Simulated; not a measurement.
# GaH4+ (singlet): inputs that go wrong at distance Ga1–H2 = 4.097 Å

3 inputs are run for GaH4+ (singlet) as typed; the log has to tell whether the result can be used and what must change.

The runs use an electronic-structure code, Gaussian basis; the settings change from run to run.

35 further runs of the same task are left out: 22 for a known fault of the program, 10 that didn't finish, 3 set aside as unsound or not needed.

## Step 1: What is computed

The geometry derives from a PBE0/def2-TZVP stationary point (not a proven minimum). One bond is set to the value named and the two fragments are kept rigid. No spin-orbit coupling is included. 

5 atoms, charge 1, spin multiplicity 1.

Atoms are counted from 1 here; the program's logs count them from 0.

Bond lengths: Ga1–H4 1.527 Å, H3–H5 0.765 Å.

## Step 2: Input 1

Input file in.yaml:

```yaml
crystal:
  periodic: [false, false, false]
  atoms:
    - {symbol: Ga, position_ang: [0.000000, -0.034963, -0.051912]}
    - {symbol: H, position_ang: [0.000000, 4.044111, -0.434749]}
    - {symbol: H, position_ang: [0.000000, 0.347559, 2.110172]}
    - {symbol: H, position_ang: [0.000000, -1.555636, -0.194633]}
    - {symbol: H, position_ang: [0.000000, -0.417485, 2.110172]}
basis:
  gaussian: {orbitals: cc-pVDZ, fitting: {mean_field: def2-universal-jkfit}}
total_charge: 1
magnetization: {spin_polarized: true, initial_magnetization: 1}
hamiltonian: {xc: {name: PBE0}}
correlation: {method: ccsd, electrons: valence}
scf: {lower_state_search: off}
```

Launch:

```console
$ dft run in.yaml --threads 1 --pin off --events-out ev --progress --plain --max-ram 2393MiB
```

The log of the run:

```text
Error: a molecule whose nuclei and cores have a total charge of 35 cannot have a net charge of 1 together with 1 unpaired electrons
```

Wall time 0.03 s (1 thread of Arm Neoverse V1, shared host).

**Diagnosis.** The run was refused. The number of unpaired electrons doesn't fit the electron count. Fix: make charge and initial_magnetization agree.

## Step 3: Input 2

Input file in.yaml:

```yaml
crystal:
  periodic: [false, false, false]
  atoms:
    - {symbol: Ga, position_ang: [0.000000, -0.034963, -0.051912]}
    - {symbol: H, position_ang: [0.000000, 4.044111, -0.434749]}
    - {symbol: H, position_ang: [0.000000, 0.347559, 2.110172]}
    - {symbol: H, position_ang: [0.000000, -1.555636, -0.194633]}
    - {symbol: H, position_ang: [0.000000, -0.417485, 2.110172]}
basis:
  gaussian: {orbitals: cc-pVDZ}
total_charge: 1
correlation: {method: fic_mrcisd_q, electrons: valence, active_space: {window: {electrons: 2, orbitals: 2}, states: [{multiplicity: 1, weights: [1, 1, 1, 1, 1, 1, 1, 1, 1, 1, 1, 1, 1, 1, 1, 1, 1, 1, 1, 1, 1, 1, 1, 1, 1, 1, 1, 1, 1, 1]}]}}
```

The command is unchanged.

The log of the run:

```text
Functional definition: HF
  name "HF"
  cite "Fock, Z. Phys. 61, 126 (1930) doi:10.1007/BF01340294"
  parent pbe
  exchange = exact_x
  correlation = 0
882 factors; integrals over basis functions are off by at most 2.3e-7 eV
mean field evaluation 1: about -52378.9121 eV, gradient 1.1e1 eV
mean field evaluation 2: about -52378.9217 eV, gradient 1.1e1 eV
mean field evaluation 4: about -52381.3803 eV, gradient 5.2e0 eV
mean field evaluation 8: about -52381.5977 eV, gradient 2.1e-1 eV
mean field evaluation 16: about -52380.3475 eV, gradient 9.1e-2 eV
mean field -52381.59801403 eV, -1924.9882214932 hartree, gradient 1.2e-6 eV, S^2 0.000000; 2 other end points of the search recorded, 0 dependent functions left out; unrestricted orbitals would lower it
reference -52381.59801403 eV, -1924.9882214932 hartree; 17, 17 occupied and 30, 30 virtual orbitals, 882 factors
Error: 30 states are sought, and the space of determinants holds 3 states of this symmetry and spin
```

Run time: 0.99 s. Hardware: 1 thread of Arm Neoverse V1, shared host.

**Diagnosis.** The run stopped with an error. The list of states asked for (weights, spin or count) can't be met. To mend it, mend what the message names.

## Step 4: Input 3

Input file in.yaml:

```yaml
crystal:
  periodic: [false, false, false]
  atoms:
    - {symbol: Ga, position_ang: [0.000000, -0.066070, -0.098098]}
    - {symbol: H, position_ang: [0.000000, 7.642157, -0.821545]}
    - {symbol: H, position_ang: [0.000000, 0.656782, 3.987592]}
    - {symbol: H, position_ang: [0.000000, -2.939685, -0.367798]}
    - {symbol: H, position_ang: [0.000000, -0.788921, 3.987592]}
basis:
  gaussian: {orbitals: cc-pVDZ}
total_charge: 1
magnetization: {spin_polarized: false}
hamiltonian: {xc: hf}
output: {orbitals: {seedname: orbitals}}
```

Launched as before.

The log of the run:

```text
Functional definition: HF
  name "HF"
  cite "Fock, Z. Phys. 61, 126 (1930) doi:10.1007/BF01340294"
  parent pbe
  exchange = exact_x
  correlation = 0
497 factors; integrals over basis functions are off by at most 6.1e-4 eV
mean field evaluation 1: about -52372.1740 eV, gradient 1.1e1 eV
mean field evaluation 2: about -52372.1789 eV, gradient 1.1e1 eV
mean field evaluation 4: about -52364.0290 eV, gradient 1.7e1 eV
mean field evaluation 8: about -52375.6872 eV, gradient 6.4e-2 eV
mean field -52375.68722367 eV, -1924.7710039540 hartree, gradient 8.3e-6 eV, S^2 0.000000; 0 other end points of the search recorded, 0 dependent functions left out
reference -52375.68722367 eV, -1924.7710039540 hartree; 17, 17 occupied and 30, 30 virtual orbitals, 497 factors
Total energy: -52375.68722367 eV, -1924.7710039540 hartree
```

Run time: 0.39 s. Hardware: 1 thread of Arm Neoverse V1, shared host.

Diagnosis: The run converged, which proves nothing about the input. The coordinates are scaled by the bohr-ångström factor. The shortest distance is 1.45 Å, against 0.77 Å in the geometry of step 1. Its energy belongs to another geometry. Fix: restore the coordinates in ångström.

## Step 5: Summary

| input | level | ended | cause | time |
| --- | --- | --- | --- | --- |
| 1 | CCSD/cc-pVDZ | refused | the number of unpaired electrons doesn't fit the electron count | 0.03 s |
| 2 | MRCISD+Q(2,2)/cc-pVDZ | stopped by an error | the list of states asked for (weights, spin or count) can't be met | 0.99 s |
| 3 | HF/cc-pVDZ | converged | the coordinates are scaled by the bohr-ångström factor | 0.39 s |

1 refused, 1 stopped by an error, 1 converged. The input that converges on a wrong geometry or spin is the dangerous one: no error points at it, so geometry and ⟨S²⟩ have to be checked.
